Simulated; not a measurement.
# F on a Mo(110) slab cut from the Im-3m phase: a line through a two-coordinate scan

Aim: follow the energy of F on a Mo(110) slab cut from the Im-3m phase (3 atoms of substrate and one adsorbate in a 1 × 1 cell) along one coordinate, height of F4 above the plane of Mo3, with the other held at position of F4 along the first surface vector, from above Mo3 = 2.28 Å.

The COD entry's cell or inner coordinates are ideal or old and differ from later refinements, so a difference from it is no clean test against experiment.

Method: DFT PBE, scalar-relativistic, plane waves, PAW.

8 further runs of the same task are left out: 8 set aside as unsound or not needed.

**1. Starting point**

It takes space group P1 (No. 1, triclinic). The conventional cell has a = 2.737 Å, b = 2.737 Å, c = 21.308 Å, α = 90.00°, β = 90.00°, γ = 109.47°. Mo (site symmetry 1) is surrounded by 6 Mo at 2.67 to 2.74 Å. Around Mo (site symmetry 1) lie 8 Mo at 2.67 to 2.74 Å. Mo (site symmetry 1) has 1 F at 1.61 Å as nearest neighbours. Around F (site symmetry 1) lie 1 Mo at 1.61 Å.

As a file:

```
Mo F
1.0
     2.73702    0.00000    0.00000
    -0.91234    2.58049    0.00000
     0.00000    0.00000   21.30821
Mo F
3 1
Direct
  0.50000 0.50000 0.18772
  0.00000 0.00000 0.28882
  0.50000 0.50000 0.38991
  0.33333 0.50000 0.46218
```

This is the geometry of the first run shown, built on a cell relaxed beforehand with the same method.

**2. The scan**

Atoms count from 1 in the order of the input.

F is moved along a line over the surface and along the normal, above a rigid substrate.

First coordinate, position of F4 along the first surface vector, from above Mo3: 6 values from 0.00 to 2.28 Å, periodic. Second coordinate, height of F4 above the plane of Mo3: 7 values from 1.17 to 3.87 Å.

Nothing else is relaxed. Points are written as (first, second).

**3. Grid point (2.28 Å, 1.54 Å)**

A dipole layer in the vacuum cancels the field that periodic copies would set up if the slab's two faces differ.

input.yaml reads:

```yaml
crystal:
  lattice:
    - [2.7370203482, 0.0, 0.0]
    - [-0.9123401161, 2.5804875313, 0.0]
    - [0.0, 0.0, 21.3082144315]
  atoms:
    - { symbol: Mo, position: [0.5, 0.5, 0.1877210319] }
    - { symbol: Mo, position: [0.0, 0.0, 0.2888163121] }
    - { symbol: Mo, position: [0.5, 0.5, 0.3899066465] }
    - { symbol: F, position: [1.3333333333, 0.5, 0.4621792437], spin: 1.0 }
basis:
  ecutwfc: 420
kpoints:
  mp_grid: { grid: [10, 10, 1] }
hamiltonian:
  xc: pbe
scf:
  occupations: { method: gaussian, width: 0.1 }
output:
  forces: true
  eigenvalues: true
  populations: true
magnetization:
  spin_polarized: true
efield:
  axis: 3
  dipole_correction: true
  ramp_width: 0.04
```

The run is started by

```
> dft run input.yaml --threads 1 --pin off --max-ram 3072MiB --backend cpu --events-out ev --progress --plain --runs-dir out
```

Standard output, shortened:

```text
Warning: RAYON_NUM_THREADS=1 ignored (pool sized by the plan → 1); use --threads N
[...]
Pseudopotentials: kind: paw
Pseudopotential: Mo, paw, valence charge 14, recommended cutoff 420 eV (normal), Mo.paw
Pseudopotential: F, paw, valence charge 7, recommended cutoff 420 eV (normal), F.paw
Functional definition: PBE
[...]
Crystal: 4 atoms, lattice volume = 150.497 Å³
Basis set: ecut = 420 eV, 2989 PW (Γ), exchange–correlation on 40×40×288 points (8 copies of the dense FFT grid, shifted against one another)
Bands: 30, of which v1, the nominal top of the filled ones, is band 25 counted from 1 (24 counted from 0)
Symmetry: 1 space group operations
k-points: 52 of 100 (time reversal used)
[...]
Starting moments: Σ|m| = 1 μB on 1 of 4 sites
[...]
SCF iter   1: F=—  HF=-15673.773289 eV  |F-HF|=—  |Δ(HF+E_count)|=         —  Δρ=4.85e-2 (↑3.64e-2 ↓4.85e-2)  dr2=1.76e1  dr2_m=1.07e0  M=0.037 μB ∫|m|=0.122 μB  β_m=0.31  ethr=3.10e-3  p=-0.000 e·Å  D=-4.99e-7 V/Å  ΔV_dip=0.00 eV  dr2_dipole=1.05e0  V_vac-E_F(+/−)=5.94/5.94 eV  ⟨swp⟩=7.9 [...]
spin=Collinear: LDOS preconditioning applied to the charge; magnetization (m = ρ↑ − ρ↓) channel mixes plain (no charge-response kernel on spin).
[...]
density mixer auto → msr1: a metal under ldos (density of states about μ 1.78 of a free-electron gas's, 14 screened modes)
[...]
SCF iter  14: F=-15672.628672 eV  HF=-15672.628672 eV  |F-HF|=1.02e-10  |Δ(HF+E_count)|=  2.18e-11  Δρ=1.99e-7 (↑1.41e-7 ↓1.99e-7)  dr2=1.79e-10  dr2_m=1.96e-11  M=0.000 μB ∫|m|=0.000 μB  ethr=1.00e-12  p=0.011 e·Å  D=1.28e-2 V/Å  ΔV_dip=-0.27 eV  dr2_dipole=4.32e-11  [...]
WARN: the starting moments were not kept: the SCF closed with an absolute magnetisation of 2.0e-5 μB, where they sum to 1 μB in size (1 site). That is at most 0.1 of that sum. Measured as dr2_m measures the in/out step, that magnetisation stands 4.6e-11 eV from none, at or under the [...]
SCF converged after 14 iterations
Magnetization: 0.0000 μB (24.5000 up, 24.5000 down)
Absolute magnetization: 0.0000 μB (∫|ρ↑−ρ↓|, with the PAW one-centre terms)
Spin contamination: 0.0000 ħ² per cell (⟨S²⟩ above its minimum at these occupations)
Per-site moments (μB) at R_I (Å): [(5.290606327067941e-6, 1.1020390000509612), (-1.4538473102423419e-6, 1.1020039483762487), (3.0117798136062186e-6, 0.6625334457693559), (8.936181315167799e-7, 0.6625334457693559)]
Free energy (F): -15672.628672 eV
[...]
E sigma→0 (E₀):  -15672.619797 eV
Entropy (-TS):   -0.017749 eV (-4.437 meV/atom)
Fermi energy:    4.226285 eV
Dipole field:    D = 0.012829 V/Å  (p = 0.010670 e·Å, saw-weighted, corrected)
Work function:   Φ+ = 4.3561 eV   Φ− = 4.6295 eV
Levels:          The Fermi level and band energies are counted from a zero that moves with the ramp; work functions are not
[...]
--- Forces (eV/Å), atoms counted from 1 ---
  atom   1  Mo    -0.06178517    -0.02882736     0.17469905
  atom   2  Mo     0.39879505     0.06475223    -1.18340563
  atom   3  Mo     3.00644992     0.04245877   -13.84152114
  atom   4  F     -3.34345377    -0.07838212    14.85024138
[...]
--- Band table (eV; the first three rows and the last of 104) ---
[...]
--- Löwdin populations: 4 sites ---
  site symbol       q [e]    m [muB]
     0     Mo     13.9732     0.0000
     1     Mo     13.9175    -0.0000
     2     Mo     13.5966     0.0000
     3      F      7.2433     0.0000
  spilling = 0.005498 (of n_electrons = 49.000000)
```

Run time: 89 s. Hardware: 1 thread of Arm Neoverse V1, shared host; peak memory 0.58 GiB.

Read from this run: work function 4.36 eV (top face), 4.63 eV (bottom face); dipole along +c 0.011 e·Å per cell.

**4. Point (2.28 Å, 1.90 Å)**

input.yaml: that of step 3 with these lines changed.

```diff
@@ -9,3 +9,3 @@
     - { symbol: Mo, position: [0.5, 0.5, 0.3899066465] }
-    - { symbol: F, position: [1.3333333333, 0.5, 0.4621792437], spin: 1.0 }
+    - { symbol: F, position: [1.3333333333, 0.5, 0.4790741366], spin: 1.0 }
 basis:
```

The run is started by

```
> dft run input.yaml --threads 1 --pin off --max-ram 3072MiB --backend cpu --events-out ev --progress --plain --runs-dir out
```

Standard output, shortened:

```text
Warning: RAYON_NUM_THREADS=1 ignored (pool sized by the plan → 1); use --threads N
[...]
Pseudopotentials: kind: paw
Pseudopotential: Mo, paw, valence charge 14, recommended cutoff 420 eV (normal), Mo.paw
Pseudopotential: F, paw, valence charge 7, recommended cutoff 420 eV (normal), F.paw
Functional definition: PBE
[...]
Crystal: 4 atoms, lattice volume = 150.497 Å³
Basis set: ecut = 420 eV, 2989 PW (Γ), exchange–correlation on 40×40×288 points (8 copies of the dense FFT grid, shifted against one another)
Bands: 30, of which v1, the nominal top of the filled ones, is band 25 counted from 1 (24 counted from 0)
Symmetry: 1 space group operations
k-points: 52 of 100 (time reversal used)
[...]
Starting moments: Σ|m| = 1 μB on 1 of 4 sites
[...]
SCF iter   1: F=—  HF=-15675.709879 eV  |F-HF|=—  |Δ(HF+E_count)|=         —  Δρ=5.24e-2 (↑3.39e-2 ↓5.24e-2)  dr2=1.21e1  dr2_m=1.06e0  M=0.027 μB ∫|m|=0.128 μB  β_m=0.31  ethr=3.10e-3  p=-0.000 e·Å  D=-3.18e-7 V/Å  ΔV_dip=0.00 eV  dr2_dipole=5.03e-1  V_vac-E_F(+/−)=6.07/6.07 eV  [...]
WARN: the starting moments were not kept: the SCF closed with an absolute magnetisation of 1.8e-5 μB, where they sum to 1 μB in size (1 site). That is at most 0.1 of that sum. Measured as dr2_m measures the in/out step, that magnetisation stands 5.1e-11 eV from none, at or under the [...]
Per-site moments (μB) at R_I (Å): [(1.7891213256127105e-6, 1.1020390000509612), (-2.1326004993852945e-6, 1.1020039483762487), (5.703241186073308e-6, 0.806022373794975), (1.0571846946268552e-6, 0.806022373794975)]
Free energy (F): -15674.294028 eV
[...]
E sigma→0 (E₀):  -15674.285564 eV
Entropy (-TS):   -0.016929 eV (-4.232 meV/atom)
Fermi energy:    2.712233 eV
Dipole field:    D = -0.171533 V/Å  (p = -0.142663 e·Å, saw-weighted, corrected)
Work function:   Φ+ = 8.2724 eV   Φ− = 4.6173 eV
Levels:          The Fermi level and band energies are counted from a zero that moves with the ramp; work functions are not
[...]
--- Forces (eV/Å), atoms counted from 1 ---
  atom   1  Mo    -0.03520457    -0.02379947     0.11627240
  atom   2  Mo     0.22484004     0.05171486    -0.70963667
  atom   3  Mo    -0.54058413    -0.06683014     2.15809175
  atom   4  F      0.35094839     0.03891513    -1.56471578
[...]
--- Band table (eV; the first three rows and the last of 104) ---
[...]
--- Löwdin populations: 4 sites ---
  site symbol       q [e]    m [muB]
     0     Mo     13.9751     0.0000
     1     Mo     13.8914    -0.0000
     2     Mo     13.5386     0.0000
     3      F      7.3388     0.0000
  spilling = 0.005227 (of n_electrons = 49.000000)
```

Wall time 82 s (1 thread of Arm Neoverse V1, shared host); peak memory 0.58 GiB.

This gives work function 8.27 eV (top face), 4.62 eV (bottom face); dipole along +c -0.143 e·Å per cell.

**5. Point (2.28 Å, 2.27 Å)**

input.yaml: that of step 4 with these lines changed.

```diff
@@ -9,3 +9,3 @@
     - { symbol: Mo, position: [0.5, 0.5, 0.3899066465] }
-    - { symbol: F, position: [1.3333333333, 0.5, 0.4790741366], spin: 1.0 }
+    - { symbol: F, position: [1.3333333333, 0.5, 0.4964383321], spin: 1.0 }
 basis:
```

The run is started by

```
> dft run input.yaml --threads 1 --pin off --max-ram 3072MiB --backend cpu --events-out ev --progress --plain --runs-dir out
```

Standard output, shortened:

```text
[...]
WARN: the starting moments were not kept: the SCF closed with an absolute magnetisation of 9.4e-6 μB, where they sum to 1 μB in size (1 site). That is at most 0.1 of that sum. Measured as dr2_m measures the in/out step, that magnetisation stands 1.5e-11 eV from none, at or under the [...]
SCF converged after 15 iterations
Magnetization: 0.0000 μB (24.5000 up, 24.5000 down)
Absolute magnetization: 0.0000 μB (∫|ρ↑−ρ↓|, with the PAW one-centre terms)
Spin contamination: 0.0000 ħ² per cell (⟨S²⟩ above its minimum at these occupations)
Per-site moments (μB) at R_I (Å): [(4.254777466795658e-7, 1.1020390000509612), (-9.16941924732374e-7, 1.1020039483762487), (3.741206347815444e-6, 0.9550948361224756), (1.1585448740090435e-6, 0.9550948361224756)]
Free energy (F): -15673.053261 eV
[...]
E sigma→0 (E₀):  -15673.043986 eV
Entropy (-TS):   -0.018549 eV (-4.637 meV/atom)
Fermi energy:    1.920291 eV
Dipole field:    D = -0.265622 V/Å  (p = -0.220917 e·Å, saw-weighted, corrected)
Work function:   Φ+ = 10.2789 eV   Φ− = 4.6189 eV
Levels:          The Fermi level and band energies are counted from a zero that moves with the ramp; work functions are not
[...]
--- Forces (eV/Å), atoms counted from 1 ---
  atom   1  Mo    -0.02172304    -0.01947172     0.08796649
  atom   2  Mo     0.13160115     0.03099475    -0.45368438
  atom   3  Mo    -0.56185961    -0.06369811     4.39186052
  atom   4  F      0.45198155     0.05217496    -4.02615071
[...]
--- Band table (eV; the first three rows and the last of 104) ---
[...]
--- Löwdin populations: 4 sites ---
  site symbol       q [e]    m [muB]
     0     Mo     13.9722     0.0000
     1     Mo     13.8783    -0.0000
     2     Mo     13.5911     0.0000
     3      F      7.3072     0.0000
  spilling = 0.005125 (of n_electrons = 49.000000)
```

It took 91 s on 1 thread of Arm Neoverse V1, shared host; peak memory 0.58 GiB.

From the log: work function 10.28 eV (top face), 4.62 eV (bottom face); dipole along +c -0.221 e·Å per cell.

**6. The run at (2.28 Å, 2.67 Å)**

input.yaml: that of step 5 with these lines changed.

```diff
@@ -9,3 +9,3 @@
     - { symbol: Mo, position: [0.5, 0.5, 0.3899066465] }
-    - { symbol: F, position: [1.3333333333, 0.5, 0.4964383321], spin: 1.0 }
+    - { symbol: F, position: [1.3333333333, 0.5, 0.5152104352], spin: 1.0 }
 basis:
```

The run is started by

```
> dft run input.yaml --threads 1 --pin off --max-ram 3072MiB --backend cpu --events-out ev --progress --plain --runs-dir out
```

Standard output, shortened:

```text
[...]
SCF converged after 13 iterations
Magnetization: 0.4770 μB (24.7385 up, 24.2615 down)
Absolute magnetization: 0.5498 μB (∫|ρ↑−ρ↓|, with the PAW one-centre terms)
Spin contamination: 0.0550 ħ² per cell (⟨S²⟩ above its minimum at these occupations)
Per-site moments (μB) at R_I (Å): [(0.0009758623766183817, 1.1020390000509612), (-0.00487094479839243, 1.1020039483762487), (-0.003190057904782245, 1.1020039483762487), (0.495000266549352, 1.1173338330188658)]
Free energy (F): -15671.821828 eV
[...]
E sigma→0 (E₀):  -15671.809610 eV
Entropy (-TS):   -0.024435 eV (-6.109 meV/atom)
Fermi energy:    1.912153 eV
Dipole field:    D = -0.268579 V/Å  (p = -0.223376 e·Å, saw-weighted, corrected)
Work function:   Φ+ = 10.3533 eV   Φ− = 4.6304 eV
Levels:          The Fermi level and band energies are counted from a zero that moves with the ramp; work functions are not
[...]
--- Forces (eV/Å), atoms counted from 1 ---
  atom   1  Mo    -0.00910755    -0.00675884     0.03226166
  atom   2  Mo     0.04804223     0.02068434    -0.13319350
  atom   3  Mo    -0.22156895    -0.06109216     2.28751537
  atom   4  F      0.18263772     0.04716775    -2.18667038
[...]
--- Band table (eV; the first three rows and the last of 104) ---
[...]
--- Löwdin populations: 4 sites ---
  site symbol       q [e]    m [muB]
     0     Mo     13.9632     0.0035
     1     Mo     13.8653    -0.0061
     2     Mo     13.6908    -0.0161
     3      F      7.2383     0.4976
  spilling = 0.004946 (of n_electrons = 49.000000)
```

Run time: 80 s. Hardware: 1 thread of Arm Neoverse V1, shared host; peak memory 0.58 GiB.

From the log: work function 10.35 eV (top face), 4.63 eV (bottom face); dipole along +c -0.223 e·Å per cell.

**7. Grid point (2.28 Å, 3.17 Å)**

input.yaml: that of step 6 with these lines changed.

```diff
@@ -9,3 +9,3 @@
     - { symbol: Mo, position: [0.5, 0.5, 0.3899066465] }
-    - { symbol: F, position: [1.3333333333, 0.5, 0.5152104352], spin: 1.0 }
+    - { symbol: F, position: [1.3333333333, 0.5, 0.5386755642], spin: 1.0 }
 basis:
```

The run is started by

```
> dft run input.yaml --threads 1 --pin off --max-ram 3072MiB --backend cpu --events-out ev --progress --plain --runs-dir out
```

Standard output, shortened:

```text
Warning: RAYON_NUM_THREADS=1 ignored (pool sized by the plan → 1); use --threads N
[...]
Pseudopotentials: kind: paw
Pseudopotential: Mo, paw, valence charge 14, recommended cutoff 420 eV (normal), Mo.paw
Pseudopotential: F, paw, valence charge 7, recommended cutoff 420 eV (normal), F.paw
Functional definition: PBE
[...]
Crystal: 4 atoms, lattice volume = 150.497 Å³
Basis set: ecut = 420 eV, 2989 PW (Γ), exchange–correlation on 40×40×288 points (8 copies of the dense FFT grid, shifted against one another)
Bands: 30, of which v1, the nominal top of the filled ones, is band 25 counted from 1 (24 counted from 0)
Symmetry: 1 space group operations
k-points: 52 of 100 (time reversal used)
[...]
Starting moments: Σ|m| = 1 μB on 1 of 4 sites
[...]
Free energy (F): -15671.049466 eV
[...]
E sigma→0 (E₀):  -15671.037969 eV
Entropy (-TS):   -0.022993 eV (-5.748 meV/atom)
Fermi energy:    1.891415 eV
Dipole field:    D = -0.269021 V/Å  (p = -0.223744 e·Å, saw-weighted, corrected)
Work function:   Φ+ = 10.4384 eV   Φ− = 4.7061 eV
Levels:          The Fermi level and band energies are counted from a zero that moves with the ramp; work functions are not
[...]
--- Forces (eV/Å), atoms counted from 1 ---
  atom   1  Mo    -0.00232494    -0.00071112    -0.04690837
  atom   2  Mo     0.01243153     0.00600888     0.04709963
  atom   3  Mo    -0.06982233    -0.01974963     1.03874411
  atom   4  F      0.05971605     0.01445184    -1.03896001
[...]
--- Band table (eV; the first three rows and the last of 104) ---
[...]
--- Löwdin populations: 4 sites ---
  site symbol       q [e]    m [muB]
     0     Mo     13.9542     0.0194
     1     Mo     13.8608    -0.0005
     2     Mo     13.7698    -0.0031
     3      F      7.1777     0.7143
  spilling = 0.004849 (of n_electrons = 49.000000)
```

Run time: 81 s. Hardware: 1 thread of Arm Neoverse V1, shared host; peak memory 0.58 GiB.

Read from this run: work function 10.44 eV (top face), 4.71 eV (bottom face); dipole along +c -0.224 e·Å per cell.

**8. The run at (2.28 Å, 3.87 Å)**

input.yaml: that of step 7 with these lines changed.

```diff
@@ -9,3 +9,3 @@
     - { symbol: Mo, position: [0.5, 0.5, 0.3899066465] }
-    - { symbol: F, position: [1.3333333333, 0.5, 0.5386755642], spin: 1.0 }
+    - { symbol: F, position: [1.3333333333, 0.5, 0.5715267448], spin: 1.0 }
 basis:
```

The run is started by

```
> dft run input.yaml --threads 1 --pin off --max-ram 3072MiB --backend cpu --events-out ev --progress --plain --runs-dir out
```

Standard output, shortened:

```text
Warning: RAYON_NUM_THREADS=1 ignored (pool sized by the plan → 1); use --threads N
[...]
Pseudopotentials: kind: paw
Pseudopotential: Mo, paw, valence charge 14, recommended cutoff 420 eV (normal), Mo.paw
Pseudopotential: F, paw, valence charge 7, recommended cutoff 420 eV (normal), F.paw
Functional definition: PBE
[...]
Crystal: 4 atoms, lattice volume = 150.497 Å³
Basis set: ecut = 420 eV, 2989 PW (Γ), exchange–correlation on 40×40×288 points (8 copies of the dense FFT grid, shifted against one another)
Bands: 30, of which v1, the nominal top of the filled ones, is band 25 counted from 1 (24 counted from 0)
Symmetry: 1 space group operations
k-points: 52 of 100 (time reversal used)
[...]
Starting moments: Σ|m| = 1 μB on 1 of 4 sites
[...]
SCF iter   1: F=—  HF=-15672.960479 eV  |F-HF|=—  |Δ(HF+E_count)|=         —  Δρ=5.97e-2 (↑3.22e-2 ↓5.97e-2)  dr2=3.06e1  dr2_m=8.19e-1  M=0.121 μB ∫|m|=0.195 μB  β_m=0.34  ethr=3.10e-3  p=-0.000 e·Å  D=-4.69e-7 V/Å  ΔV_dip=0.00 eV  dr2_dipole=1.55e1  V_vac-E_F(+/−)=6.33/6.32 eV  [...]
WARN: efield: at this solve's end the planar-averaged density reaches 1.40e-5 e/Å³ inside the ramp window [0.8127, 0.9466] (bound 1e-5 e/Å³), and -6.31e-6 e/Å³ on another of its planes; by the running means of the window's planes the mean density over a ramp is at most 1.08e-5 e/Å³, which [...]
Per-site moments (μB) at R_I (Å): [(0.0022151064026724007, 1.1020390000509612), (0.001157160741067294, 1.1020039483762487), (0.005317133957631943, 1.1020039483762487), (0.8496992917744326, 1.1290208936325001)]
Free energy (F): -15670.609318 eV
[...]
E sigma→0 (E₀):  -15670.598238 eV
Entropy (-TS):   -0.022161 eV (-5.540 meV/atom)
Fermi energy:    1.886389 eV
Dipole field:    D = -0.270747 V/Å  (p = -0.225180 e·Å, saw-weighted, corrected)
Work function:   Φ+ = 10.5100 eV   Φ− = 4.7408 eV
Levels:          The Fermi level and band energies are counted from a zero that moves with the ramp; work functions are not
[...]
--- Forces (eV/Å), atoms counted from 1 ---
  atom   1  Mo    -0.00027027     0.00013203    -0.06020814
  atom   2  Mo     0.00143104     0.00073958     0.13059534
  atom   3  Mo    -0.01003141    -0.00291877     0.27687244
  atom   4  F      0.00887089     0.00204731    -0.34726535
[...]
--- Band table (eV; the first three rows and the last of 104) ---
[...]
--- Löwdin populations: 4 sites ---
  site symbol       q [e]    m [muB]
     0     Mo     13.9547     0.0038
     1     Mo     13.8590     0.0012
     2     Mo     13.8334     0.0054
     3      F      7.1245     0.8490
  spilling = 0.004660 (of n_electrons = 49.000000)
```

Wall time 87 s (1 thread of Arm Neoverse V1, shared host); peak memory 0.58 GiB.

From the log: work function 10.51 eV (top face), 4.74 eV (bottom face); dipole along +c -0.225 e·Å per cell.

**9. What came out**

| height of F4 above the plane of Mo3 (Å) | step | energy (eV) | slope (eV per Å) | magnetic moment (μB per cell) | work function of the top face (eV) | dipole moment (e·Å) |
| --- | --- | --- | --- | --- | --- | --- |
| 1.54 | 3 | 1.67 | −14.9 | 0.00 | 4.4 | 0.01 |
| 1.90 | 4 | 0.00 | 1.6 | 0.00 | 8.3 | −0.14 |
| 2.27 | 5 | 1.24 | 4.0 | 0.00 | 10.3 | −0.22 |
| 2.67 | 6 | 2.47 | 2.2 | 0.48 | 10.4 | −0.22 |
| 3.17 | 7 | 3.24 | 1.0 | 0.73 | 10.4 | −0.22 |
| 3.87 | 8 | 3.68 | 0.3 | 0.86 | 10.5 | −0.23 |

Energies count from the lowest point of the line. Slopes come from the forces (and the stress, where the cell changes), not from differences of energies.

**Reading.** The lowest point of the line is at 1.90 Å. The highest point computed, at 3.87 Å, lies 3.68 eV above the lowest. This is one cut through a surface in two coordinates; the map's lowest point lies off it. The host is rigid and the atom is kept to this plane, so wells and barriers of the map are not those of diffusion. Where forces pass 15 eV/Å atoms stand far too close, the PAW spheres overlap strongly and those numbers are rough.
